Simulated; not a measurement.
# BPd3: one candidate of a structure search, part 2 of 2

Where does this trial cell of BPd3 go when cell and atoms are let free?

DFT PBE, scalar-relativistic, plane waves, PAW. Earlier steps stand in the parts before.

## (4) Spin check on a coarse mesh

input.yaml

```yaml
crystal:
  lattice:
    - [4.2603829985, 0.0, 0.0]
    - [-2.1301914992, 3.6895999065, 0.0]
    - [0.0, 0.0, 4.0116940022]
  atoms:
    - { symbol: B, position: [0.0, 0.0, 0.0] }
    - { symbol: Pd, position: [0.0, 0.0, 0.5], spin: 1.0 }
    - { symbol: Pd, position: [0.3333333333, 0.6666666667, 0.0], spin: 1.0 }
    - { symbol: Pd, position: [0.6666666667, 0.3333333333, 0.0], spin: 1.0 }
basis:
  ecutwfc: 420
kpoints:
  mp_grid: { grid: [6, 6, 4] }
hamiltonian:
  xc: pbe
scf:
  occupations: { method: gaussian, width: 0.1 }
  lower_state_search: "off"
output:
  forces: true
  stress: true
  eigenvalues: true
  populations: true
magnetization:
  spin_polarized: true
```

Launch:

```console
$ dft run input.yaml --threads 1 --pin off --max-ram 2560MiB --backend cpu --events-out ev --progress --plain --runs-dir out
```

Standard output, cut to the lines that bear on the results:

```text
[...]
SCF converged after 15 iterations
Magnetization: 0.0000 μB (28.5000 up, 28.5000 down)
Absolute magnetization: 0.0000 μB (∫|ρ↑−ρ↓|, with the PAW one-centre terms)
Spin contamination: 0.0000 ħ² per cell (⟨S²⟩ above its minimum at these occupations)
[...]
        0.100057       0.000000       0.000000
        0.000000       0.100057       0.000000
        0.000000       0.000000      -0.039497
  P = ⅓ Tr σ = 0.0535 GPa (0.535 kbar)
--- Band table (eV; the first three rows and the last of 42) ---
[...]
--- Löwdin populations: 4 sites ---
  site symbol       q [e]    m [muB]
     0      B      4.6979     0.0000
     1     Pd     17.2311     0.0000
     2     Pd     17.2637    -0.0000
     3     Pd     17.2637    -0.0000
  spilling = 0.009536 (of n_electrons = 57.000000)
```

Run time: 33 s. Hardware: 1 thread of Intel Xeon at 2.50GHz (Skylake/Cascade Lake), shared host; peak memory 0.38 GiB.

By site:

```
atom  Löwdin electrons
  B1              4.70
 Pd2             17.23
 Pd3             17.26
 Pd4             17.26
```

The Löwdin counts miss 0.54 of the 57 electrons, which the atomic orbitals do not span, so they are no charges.

The same cell is solved with trial moments on Pd. The largest site moment that stays is 0.00 μB and the cell's total 0.00 μB. The workflow keeps spin only above 0.25 μB on a site, so the next run goes without spin.

## (5) Final relaxation

The end of the coarse run is made exact in the group found at a tolerance of 0.06 Å and reduced to its primitive cell.

input.yaml

```yaml
crystal:
  lattice:
    - [4.2603829985, 0.0, 0.0]
    - [-2.1301914992, 3.6895999065, 0.0]
    - [0.0, 0.0, 4.0116940022]
  atoms:
    - { symbol: B, position: [0.0, 0.0, 0.0] }
    - { symbol: Pd, position: [0.0, 0.0, 0.5] }
    - { symbol: Pd, position: [0.3333333333, 0.6666666667, 0.0] }
    - { symbol: Pd, position: [0.6666666667, 0.3333333333, 0.0] }
basis:
  ecutwfc: 420
kpoints:
  mp_grid: { grid: [12, 12, 12] }
hamiltonian:
  xc: pbe
scf:
  occupations: { method: gaussian, width: 0.1 }
output:
  forces: true
  stress: true
  eigenvalues: true
relax:
  adjacent_minimum: "off"
  f_tol: 0.01
  max_steps: 80
  cell: { stress_tol: 0.05 }
```

Launch:

```console
$ dft run input.yaml --threads 1 --pin off --max-ram 2560MiB --backend cpu --events-out ev --progress --plain --runs-dir out
```

Standard output:

```text
Warning: RAYON_NUM_THREADS=1 ignored (pool sized by the plan → 1); use --threads N
[... 9 set-up lines as earlier in the session ...]
Crystal: 4 atoms, lattice volume = 63.060 Å³
Basis set: ecut = 420 eV, 1231 PW (Γ), exchange–correlation on 60×60×54 points (8 copies of the dense FFT grid, shifted against one another)
Bands: 35, of which v1, the nominal top of the filled ones, is band 29 counted from 1 (28 counted from 0)
[... 1 set-up line as earlier in the session ...]
Space group: P6/mmm (ITA 191), of the structure as read, at distance tolerance 4.0e-5 Å
k-points: 133 of 1728
[... 8 set-up lines as earlier in the session ...]
SCF iter   1: F=—  HF=-21073.011080 eV  |F-HF|=—  |Δ(HF+E_count)|=         —  Δρ=3.79e-3  dr2=1.79e-2  ethr=1.77e-3  ⟨swp⟩=5.6  Hψ=18120  notcnv=0
preconditioner: auto → Kerker (q_TF=auto, 2.683 Å⁻¹)  [metal: Δε(μ)=0.007 eV  Ē_g=7.828 eV  σ=0.100 eV  W_gap=0.04  n_scr=20 (ndim 8)  ℏωp=26.9 eV  f_vac=0.000  D(μ)=2.13/eV (n_scr^D=20)]
SCF iter   2: F=—  HF=-21073.010578 eV  |F-HF|=—  |Δ(HF+E_count)|=   5.02e-4  Δρ=2.01e-3  dr2=5.27e-3  ethr=3.13e-5  ⟨swp⟩=1.1  Hψ=5727  notcnv=0
SCF iter   3: F=—  HF=-21073.010103 eV  |F-HF|=—  |Δ(HF+E_count)|=   4.75e-4  Δρ=5.12e-4  dr2=4.41e-4  ethr=9.25e-6  ⟨swp⟩=1.0  Hψ=4439  notcnv=0
SCF iter   4: F=—  HF=-21073.010047 eV  |F-HF|=—  |Δ(HF+E_count)|=   5.54e-5  Δρ=1.30e-4  dr2=9.72e-6  ethr=7.73e-7  ⟨swp⟩=1.4  Hψ=4567  notcnv=0
SCF iter   5: F=—  HF=-21073.010051 eV  |F-HF|=—  |Δ(HF+E_count)|=   3.88e-6  Δρ=2.73e-5  dr2=3.32e-7  ethr=1.71e-8  ⟨swp⟩=2.2  Hψ=6537  notcnv=0
SCF iter   6: F=-21073.010051 eV  HF=-21073.010052 eV  |F-HF|=1.96e-8  |Δ(HF+E_count)|=   1.72e-7  Δρ=7.79e-6  dr2=4.23e-8  ethr=1.75e-10  ⟨swp⟩=7.4  Hψ=17561  notcnv=0
SCF 1 converged in 6 iterations: F = -21073.010051 eV  dr2 = 4.23e-8
relax step   1: F+E_penalty+E_count = -21073.01005148 eV  Δ(F+E_penalty+E_count) = +0.000e0 eV  max|allowed force component| = 1.203e-16 eV/Å  Δτ_max = 0.0000 Å  P = +0.126 GPa  Ω = 63.060 Å³  (6 SCF iters, dr2 threshold 1.00e-7 eV, accepted)
Crystal: 4 atoms, lattice volume = 63.159 Å³
[... 2 set-up lines as earlier in the session ...]
iter 1 solved again at ethr=4.11e-7 eV; its pass at ethr=3.10e-3 eV (dr2=2.34e-4 eV) is discarded
SCF iter   1: F=—  HF=-21073.010433 eV  |F-HF|=—  |Δ(HF+E_count)|=         —  Δρ=5.05e-4  dr2=2.14e-4  ethr=4.11e-7  ⟨swp⟩=2.0  Hψ=19162  notcnv=0
preconditioner: auto → Kerker (q_TF=auto, 2.682 Å⁻¹)  [metal: Δε(μ)=0.007 eV  Ē_g=7.811 eV  σ=0.100 eV  W_gap=0.04  n_scr=20 (ndim 8)  ℏωp=26.8 eV  f_vac=0.000  D(μ)=2.13/eV (n_scr^D=20)]
SCF iter   2: F=—  HF=-21073.010416 eV  |F-HF|=—  |Δ(HF+E_count)|=   1.70e-5  Δρ=2.25e-4  dr2=4.88e-5  ethr=3.76e-7  ⟨swp⟩=1.0  Hψ=4655  notcnv=0
SCF iter   3: F=—  HF=-21073.010408 eV  |F-HF|=—  |Δ(HF+E_count)|=   7.64e-6  Δρ=5.67e-5  dr2=3.34e-6  ethr=8.57e-8  ⟨swp⟩=1.0  Hψ=4657  notcnv=0
iter 4 did not close the SCF: its close was put off for the readings that it lacked (scf_convergence_deferred on its scf_iter line)
SCF iter   4: F=-21073.010407 eV  HF=-21073.010407 eV  |F-HF|=2.83e-8  |Δ(HF+E_count)|=   5.84e-7  Δρ=1.17e-5  dr2=5.97e-8  ethr=5.86e-9  ⟨swp⟩=1.4  Hψ=4892  notcnv=0
iter 5 did not close the SCF: its close was put off for the readings that it lacked (scf_convergence_deferred on its scf_iter line)
SCF iter   5: F=-21073.010407 eV  HF=-21073.010407 eV  |F-HF|=2.08e-9  |Δ(HF+E_count)|=   1.35e-8  Δρ=2.99e-6  dr2=5.04e-9  ethr=1.05e-10  ⟨swp⟩=2.2  Hψ=7107  notcnv=0
SCF iter   6: F=-21073.010407 eV  HF=-21073.010407 eV  |F-HF|=3.06e-10  |Δ(HF+E_count)|=  8.22e-10  Δρ=8.79e-7  dr2=4.80e-10  ethr=8.85e-12  ⟨swp⟩=1.1  Hψ=12850  notcnv=0
SCF 2 converged in 6 iterations: F = -21073.010407 eV  dr2 = 4.80e-10
relax step   2: F+E_penalty+E_count = -21073.01040733 eV  Δ(F+E_penalty+E_count) = -3.558e-4 eV  max|allowed force component| = 7.401e-17 eV/Å  Δτ_max = 0.0000 Å  P = -0.120 GPa  Ω = 63.159 Å³  energy of the carried Pulay correction = -5.103e-5 eV  (6 SCF iters, dr2 threshold 4.00e-7 eV, accepted)
Crystal: 4 atoms, lattice volume = 63.072 Å³
iter 1 solved again at ethr=1.52e-7 eV; its pass at ethr=3.10e-3 eV (dr2=8.64e-5 eV) is discarded
SCF iter   1: F=—  HF=-21073.010541 eV  |F-HF|=—  |Δ(HF+E_count)|=         —  Δρ=3.28e-4  dr2=8.97e-5  ethr=1.52e-7  ⟨swp⟩=2.1  Hψ=19187  notcnv=0
preconditioner: auto → Kerker (q_TF=auto, 2.683 Å⁻¹)  [metal: Δε(μ)=0.009 eV  Ē_g=7.817 eV  σ=0.100 eV  W_gap=0.05  n_scr=20 (ndim 8)  ℏωp=26.9 eV  f_vac=0.000  D(μ)=2.14/eV (n_scr^D=20)]
SCF iter   2: F=—  HF=-21073.010535 eV  |F-HF|=—  |Δ(HF+E_count)|=   5.17e-6  Δρ=1.71e-4  dr2=2.54e-5  ethr=1.52e-7  ⟨swp⟩=1.2  Hψ=4688  notcnv=0
SCF iter   3: F=—  HF=-21073.010530 eV  |F-HF|=—  |Δ(HF+E_count)|=   5.60e-6  Δρ=4.02e-5  dr2=1.54e-6  ethr=4.46e-8  ⟨swp⟩=1.6  Hψ=4802  notcnv=0
iter 4 did not close the SCF: its close was put off for the readings that it lacked (scf_convergence_deferred on its scf_iter line)
SCF iter   4: F=-21073.010529 eV  HF=-21073.010530 eV  |F-HF|=1.65e-8  |Δ(HF+E_count)|=   3.07e-7  Δρ=1.01e-5  dr2=9.53e-8  ethr=2.70e-9  ⟨swp⟩=2.2  Hψ=6572  notcnv=0
iter 5 did not close the SCF: its close was put off for the readings that it lacked (scf_convergence_deferred on its scf_iter line)
SCF iter   5: F=-21073.010530 eV  HF=-21073.010530 eV  |F-HF|=5.39e-9  |Δ(HF+E_count)|=   1.28e-8  Δρ=3.35e-6  dr2=1.69e-8  ethr=1.67e-10  ⟨swp⟩=1.9  Hψ=6360  notcnv=0
SCF iter   6: F=-21073.010530 eV  HF=-21073.010530 eV  |F-HF|=5.49e-10  |Δ(HF+E_count)|=  1.56e-10  Δρ=1.21e-6  dr2=1.23e-9  ethr=2.97e-11  ⟨swp⟩=1.8  Hψ=12598  notcnv=0
SCF 3 converged in 6 iterations: F = -21073.010530 eV  dr2 = 1.23e-9
relax step   3: F+E_penalty+E_count = -21073.01052952 eV  Δ(F+E_penalty+E_count) = -1.222e-4 eV  max|allowed force component| = 2.035e-16 eV/Å  Δτ_max = 0.0000 Å  P = +0.050 GPa  Ω = 63.072 Å³  energy of the carried Pulay correction = +3.329e-6 eV  (6 SCF iters, dr2 threshold 2.52e-7 eV, accepted)
Crystal: 4 atoms, lattice volume = 63.096 Å³
iter 1 solved again at ethr=9.36e-9 eV; its pass at ethr=3.10e-3 eV (dr2=5.33e-6 eV) is discarded
SCF iter   1: F=—  HF=-21073.010513 eV  |F-HF|=—  |Δ(HF+E_count)|=         —  Δρ=8.10e-5  dr2=6.23e-6  ethr=9.36e-9  ⟨swp⟩=2.2  Hψ=19235  notcnv=0
preconditioner: auto → Kerker (q_TF=auto, 2.682 Å⁻¹)  [metal: Δε(μ)=0.009 eV  Ē_g=7.817 eV  σ=0.100 eV  W_gap=0.05  n_scr=20 (ndim 8)  ℏωp=26.9 eV  f_vac=0.000  D(μ)=2.14/eV (n_scr^D=20)]
SCF iter   2: F=—  HF=-21073.010520 eV  |F-HF|=—  |Δ(HF+E_count)|=   7.12e-6  Δρ=4.29e-5  dr2=1.85e-6  ethr=9.36e-9  ⟨swp⟩=1.3  Hψ=4691  notcnv=0
SCF iter   3: F=—  HF=-21073.010520 eV  |F-HF|=—  |Δ(HF+E_count)|=   4.02e-7  Δρ=9.54e-6  dr2=9.37e-8  ethr=3.25e-9  ⟨swp⟩=1.7  Hψ=4824  notcnv=0
iter 4 did not close the SCF: its close was put off for the readings that it lacked (scf_convergence_deferred on its scf_iter line)
SCF iter   4: F=-21073.010520 eV  HF=-21073.010520 eV  |F-HF|=2.73e-10  |Δ(HF+E_count)|=   1.81e-8  Δρ=2.15e-6  dr2=3.95e-9  ethr=1.64e-10  ⟨swp⟩=2.4  Hψ=6518  notcnv=0
iter 5 did not close the SCF: its close was put off for the readings that it lacked (scf_convergence_deferred on its scf_iter line)
SCF iter   5: F=-21073.010520 eV  HF=-21073.010520 eV  |F-HF|=2.15e-10  |Δ(HF+E_count)|=  8.40e-10  Δρ=7.29e-7  dr2=8.11e-10  ethr=6.93e-12  ⟨swp⟩=1.9  Hψ=5325  notcnv=0
SCF iter   6: F=-21073.010520 eV  HF=-21073.010520 eV  |F-HF|=2.18e-11  |Δ(HF+E_count)|=  3.64e-11  Δρ=2.34e-7  dr2=4.47e-11  ethr=1.42e-12  ⟨swp⟩=1.7  Hψ=12443  notcnv=0
SCF 4 converged in 6 iterations: F = -21073.010520 eV  dr2 = 4.47e-11
relax step   4: F+E_penalty+E_count = -21073.01051997 eV  Δ(F+E_penalty+E_count) = +9.551e-6 eV  max|allowed force component| = 2.336e-16 eV/Å  Δτ_max = 0.0000 Å  P = -0.000 GPa  Ω = 63.096 Å³  energy of the carried Pulay correction = -1.150e-5 eV  (6 SCF iters, dr2 threshold 1.72e-8 eV, accepted)
Initial wavefunctions: pseudopotential atomic-orbital guess (no wavefunctions were taken with the density)
iter 1 solved again at ethr=2.92e-8 eV; its pass at ethr=3.10e-3 eV (dr2=1.66e-5 eV) is discarded
SCF iter   1: F=—  HF=-21073.010520 eV  |F-HF|=—  |Δ(HF+E_count)|=         —  Δρ=8.74e-6  dr2=7.94e-9  ethr=2.92e-8  ⟨swp⟩=3.2  Hψ=30123  notcnv=0
preconditioner: auto → Kerker (q_TF=auto, 2.682 Å⁻¹)  [metal: Δε(μ)=0.009 eV  Ē_g=7.816 eV  σ=0.100 eV  W_gap=0.05  n_scr=20 (ndim 8)  ℏωp=26.9 eV  f_vac=0.000  D(μ)=2.14/eV (n_scr^D=20)]
SCF iter   2: F=—  HF=-21073.010529 eV  |F-HF|=—  |Δ(HF+E_count)|=   9.04e-6  Δρ=4.15e-6  dr2=1.57e-9  ethr=1.39e-11  ⟨swp⟩=2.4  Hψ=8677  notcnv=0
SCF iter   3: F=—  HF=-21073.010529 eV  |F-HF|=—  |Δ(HF+E_count)|=   3.15e-9  Δρ=7.30e-7  dr2=7.18e-11  ethr=2.76e-12  ⟨swp⟩=2.1  Hψ=8200  notcnv=0
iter 4 did not close the SCF: its close was put off for the readings that it lacked (scf_convergence_deferred on its scf_iter line)
SCF iter   4: F=-21073.010529 eV  HF=-21073.010529 eV  |F-HF|=7.28e-12  |Δ(HF+E_count)|=  1.09e-10  Δρ=2.12e-7  dr2=1.11e-11  ethr=1.00e-12  ⟨swp⟩=1.0  Hψ=4655  notcnv=0
iter 5 did not close the SCF: its close was put off for the readings that it lacked (scf_convergence_deferred on its scf_iter line)
SCF iter   5: F=-21073.010529 eV  HF=-21073.010529 eV  |F-HF|=3.64e-12  |Δ(HF+E_count)|=  1.46e-11  Δρ=3.82e-8  dr2=1.20e-12  ethr=1.00e-12  ⟨swp⟩=1.0  Hψ=4655  notcnv=0
iter 6 did not close the SCF: its close was put off for the readings that it lacked (scf_convergence_deferred on its scf_iter line)
SCF iter   6: F=-21073.010529 eV  HF=-21073.010529 eV  |F-HF|=0.00e0  |Δ(HF+E_count)|=    0.00e0  Δρ=1.43e-8  dr2=2.29e-13  ethr=1.00e-12  ⟨swp⟩=1.0  Hψ=4655  notcnv=0
iter 7 did not close the SCF: its close was put off for the readings that it lacked (scf_convergence_deferred on its scf_iter line)
SCF iter   7: F=-21073.010529 eV  HF=-21073.010529 eV  |F-HF|=7.28e-12  |Δ(HF+E_count)|=    0.00e0  Δρ=5.74e-9  dr2=3.70e-14  ethr=1.00e-12  ⟨swp⟩=1.0  Hψ=4655  notcnv=0
SCF iter   8: F=-21073.010529 eV  HF=-21073.010529 eV  |F-HF|=3.64e-12  |Δ(HF+E_count)|=  3.64e-12  Δρ=2.04e-9  dr2=4.79e-15  ethr=1.00e-12  ⟨swp⟩=1.0  Hψ=9848  notcnv=0
SCF 5 converged in 8 iterations: F = -21073.010529 eV  dr2 = 4.79e-15
relax step   5: F+E_penalty+E_count = -21073.01052904 eV  Δ(F+E_penalty+E_count) = -9.068e-6 eV  max|allowed force component| = 2.035e-16 eV/Å  Δτ_max = 0.0000 Å  P = -0.001 GPa  Ω = 63.096 Å³  stress off target by 9.06e-4 GPa  SCF on the basis re-selected at this cell (its energy is not comparable with the rows above)  (8 SCF iters)
basis re-selected at this cell: Δ(F+E_penalty+E_count) = -9.068e-6 eV, ΔP = -0.000 GPa vs the last step (what re-selecting the basis moved, of the pressure what is left beyond the Pulay correction that the steps carried, after the strain that the cell walked since its last selection, with what the two solves' SCF thresholds leave and, on support functions, any second-order correction that the steps lacked; it is no measure of the basis error at this ecutwfc). This SCF's stress stands 9.06e-4 GPa from its target on what of the cell is left free (relax.cell.stress_tol is 5.00e-2 GPa) and its largest allowed force component is 2.04e-16 eV/Å (relax.f_tol is 1.00e-2 eV/Å): within both
SCF converged after 8 iterations
Free energy (F): -21073.010529 eV
Harris-Foulkes:  -21073.010529 eV  (|F-HF|=3.64e-12)
Internal energy: -21072.999847 eV  (E = F + TS)
E sigma→0 (E₀):  -21073.005188 eV
Entropy (-TS):   -0.010682 eV (-2.671 meV/atom)
Fermi energy:    14.341024 eV
--- Per-component energies (eV) ---
  E_band       = -692.917003
  E_kinetic    = 1584.425806
  E_local      = -6935.748264  (includes V_loc(G=0)·N_el)
  E_nonlocal   = 665.802267
  E_hartree    = 2827.375736
  E_xc         = -535.150372
  E_vxc        = -668.943116  (∫ρ·V_xc dr)
  E_paw        = -11330.777122  (= ΣΔE_a)
  E_vpaw       = -993.205714  (= ΣTr[D̂ρ^β])
  E_aug_tail   = 0.000552  (compensation charges beyond the density's cutoff)
  E_ewald      = -7348.928449
  E_smearing   = -0.010682  (= −TS)
  E_closure    = -0.000000  (closes the sum)
  Σ components = -21073.010529   (vs F -21073.010529, Δ=0.00e0)
--- Forces (eV/Å), atoms counted from 1 ---
  atom   1  B     -0.00000000     0.00000000     0.00000000
  atom   2  Pd    -0.00000000     0.00000000     0.00000000
  atom   3  Pd    -0.00000000    -0.00000000     0.00000000
  atom   4  Pd     0.00000000     0.00000000     0.00000000
  max |Σ_I F_I| component: 3.70e-17 eV/Å
--- Stress (GPa, compression-positive) ---
       -0.000906       0.000000       0.000000
        0.000000      -0.000906       0.000000
        0.000000       0.000000      -0.000459
  P = ⅓ Tr σ = -0.0008 GPa (-0.008 kbar)
--- Band table (eV; the first three rows and the last of 133) ---
  k-point 0: bands = ["-70.1155", "-69.9458", "-69.8305", "-36.4148", "-36.0179", "-36.0179", "-35.6056", "-35.6056", "-35.5548", "-35.5548", "-35.3803", "-35.2764", "4.6218", "9.6985", "9.6985", "10.0696", "11.1055", "11.1055", "11.1597", "11.1597", "11.3057", "11.3291", "11.3291", "12.1438", "12.1438", "13.0811", "13.6061", "13.6061", "13.8945", "18.1675", "18.1675", "19.1295", "21.7711", "21.7711", "21.9262"]
  k-point 1: bands = ["-70.1155", "-69.9458", "-69.8305", "-36.4146", "-36.0179", "-36.0179", "-35.6049", "-35.6049", "-35.5555", "-35.5555", "-35.3805", "-35.2765", "4.6821", "9.5957", "9.5957", "10.1111", "11.1164", "11.1164", "11.1816", "11.2324", "11.2324", "11.2954", "11.2954", "12.2316", "12.2316", "13.1084", "13.5816", "13.5816", "13.7528", "18.2355", "18.2355", "19.0903", "21.6455", "21.7840", "21.7840"]
  k-point 2: bands = ["-70.1155", "-69.9459", "-69.8305", "-36.4141", "-36.0178", "-36.0178", "-35.6028", "-35.6028", "-35.5576", "-35.5576", "-35.3810", "-35.2768", "4.8590", "9.3731", "9.3731", "10.1991", "10.8511", "10.9824", "10.9824", "11.2661", "11.2661", "11.5260", "11.5260", "12.4244", "12.4244", "13.1844", "13.4300", "13.5098", "13.5098", "18.4340", "18.4340", "18.8564", "21.6089", "21.8202", "21.8202"]
  k-point 132: bands = ["-70.1154", "-69.8884", "-69.8884", "-36.4160", "-36.0674", "-35.7952", "-35.7952", "-35.5932", "-35.5932", "-35.5145", "-35.3284", "-35.3284", "6.8661", "8.3333", "9.2681", "9.2681", "10.5618", "10.6995", "10.6995", "11.2099", "11.5062", "11.5062", "12.1843", "12.1843", "12.7952", "12.7952", "13.5490", "14.3632", "15.4126", "15.4126", "15.7859", "17.7452", "17.7452", "23.3499", "23.3499"]
--- Relaxed structure (4 steps of the walk, 4 accepted, 1 SCFs on fresh bases) ---
  F+E_penalty+E_count = -21073.01052904 eV   max|allowed force component| = 2.035e-16 eV/Å   (the final SCF, on the basis selected at the relaxed cell)
  cell:  # Å, volume = 63.0961 Å³
    - [4.266523971413928, -2.8909094512374752e-11, 0.0]
    - [-2.133261985681928, 3.6949181451141886, 0.0]
    - [0.0, 0.0, 4.002428637724409]
  atoms:
    - { symbol: B, position: [2.3608404352747688e-36, -9.51542140985377e-36, 0.0] }
    - { symbol: Pd, position: [8.519276306530081e-36, 1.3593459157626892e-36, 0.49999999999999994] }
    - { symbol: Pd, position: [0.33333333333333337, 0.6666666666666666, 0.0] }
    - { symbol: Pd, position: [0.6666666666666667, 0.33333333333333326, 0.0] }
```

Run time: 3.1 min. Hardware: 1 thread of Intel Xeon at 2.50GHz (Skylake/Cascade Lake), shared host; peak memory 0.51 GiB.

The steps of the relaxation:

```csv
step,energy from step 1 (eV/cell),largest force component (eV/Å),pressure (GPa),volume (Å³)
1,0.0000,0.0000,0.13,63.06
2,-0.0004,0.0000,-0.12,63.16
3,-0.0005,0.0000,0.05,63.07
4,-0.0005,0.0000,0.00,63.10
5,-0.0005,0.0000,0.00,63.10
```

Step 1 is the start. Step 5 repeats the geometry before it on a plane-wave basis chosen anew for that cell, so its energy need not be comparable with the rows above.

|  | before | after | change |
| --- | --- | --- | --- |
| a (Å) | 4.260 | 4.267 | +0.1 % |
| b (Å) | 4.260 | 4.267 | +0.1 % |
| c (Å) | 4.012 | 4.002 | -0.2 % |
| volume (Å³/atom) | 15.77 | 15.77 | +0.1 % |
| shortest distance (Å) | 2.006 | 2.001 | -0.2 % |
| space group (0.01 Å) | P6/mmm | P6/mmm | same |

The run keeps the 24 symmetry operations of the start, so it could not have lowered the symmetry.

## (6) Changed: ecutrho_ratio 9, occupations.method cold, occupations.width 0.005

input.yaml

```yaml
crystal:
  lattice:
    - [4.2665239714, 0.0, 0.0]
    - [-2.1332619857, 3.6949181451, 0.0]
    - [0.0, 0.0, 4.0024286377]
  atoms:
    - { symbol: B, position: [0.0, 0.0, 0.0] }
    - { symbol: Pd, position: [0.0, 0.0, 0.5] }
    - { symbol: Pd, position: [0.3333333333, 0.6666666667, 0.0] }
    - { symbol: Pd, position: [0.6666666667, 0.3333333333, 0.0] }
basis:
  ecutwfc: 420
  ecutrho_ratio: 9
kpoints:
  mp_grid: { grid: [12, 12, 12] }
hamiltonian:
  xc: pbe
scf:
  occupations: { method: cold, width: 0.005 }
output:
  forces: true
  eigenvalues: true
  stress: true
```

Launch:

```console
$ dft run input.yaml --threads 1 --pin off --max-ram 2560MiB --backend cpu --events-out ev --progress --plain --runs-dir out
```

Standard output, cut to the lines that bear on the results:

```text
Warning: RAYON_NUM_THREADS=1 ignored (pool sized by the plan → 1); use --threads N
[...]
[... 4 set-up lines as earlier in the session ...]
[...]
Crystal: 4 atoms, lattice volume = 63.096 Å³
[...]
--- Forces (eV/Å), atoms counted from 1 ---
  atom   1  B     -0.00000000     0.00000000     0.00000000
  atom   2  Pd     0.00000000    -0.00000000     0.00000000
  atom   3  Pd     0.00000000    -0.00000000     0.00000000
  atom   4  Pd    -0.00000000     0.00000000     0.00000000
[...]
--- Stress (GPa, compression-positive) ---
       -0.059876       0.000000       0.000000
        0.000000      -0.059876       0.000000
        0.000000       0.000000       0.023142
  P = ⅓ Tr σ = -0.0322 GPa (-0.322 kbar)
--- Band table (eV; the first three rows and the last of 133) ---
[...]
```

Wall time 49 s (1 thread of Intel Xeon at 2.50GHz (Skylake/Cascade Lake), shared host); peak memory 0.56 GiB.

```
    run     ending        energy change  pressure (GPa)  gap (eV)  force (eV/Å)  cycles     time
 step 5  converged                    0             0.0      0.00          0.00       -  3.1 min
variant  converged  +0.1 meV/atom (σ→0)             0.0      0.00          0.00       7     49 s
```

Changing the numerical grids and smearing hardly moves the energy: +0.1 meV/atom.

## (7) What came out

What follows sums up all 2 parts. Changes of volume or cell count from the first structure of part 1.

```
                              quantity                                                                       value
symmetry at the end (tolerance 0.05 Å)                                                space group P6/mmm (No. 191)
                     conventional cell  a = 4.267 Å, b = 4.267 Å, c = 4.002 Å, α = 90.00°, β = 90.00°, γ = 120.00°
                                volume                                                               15.77 Å³/atom
              energy over the elements                                                               +0.37 eV/atom
                       gap on the mesh                                                                none (metal)
```

The space group P6/mmm (No. 191) is kept, and the volume per atom grows by 22.2 % from the first guess. With a positive formation energy it can't be a ground state. No finished test with a distortion of lower symmetry is shown, so the end may be a saddle point. Other magnetic orders were not searched.
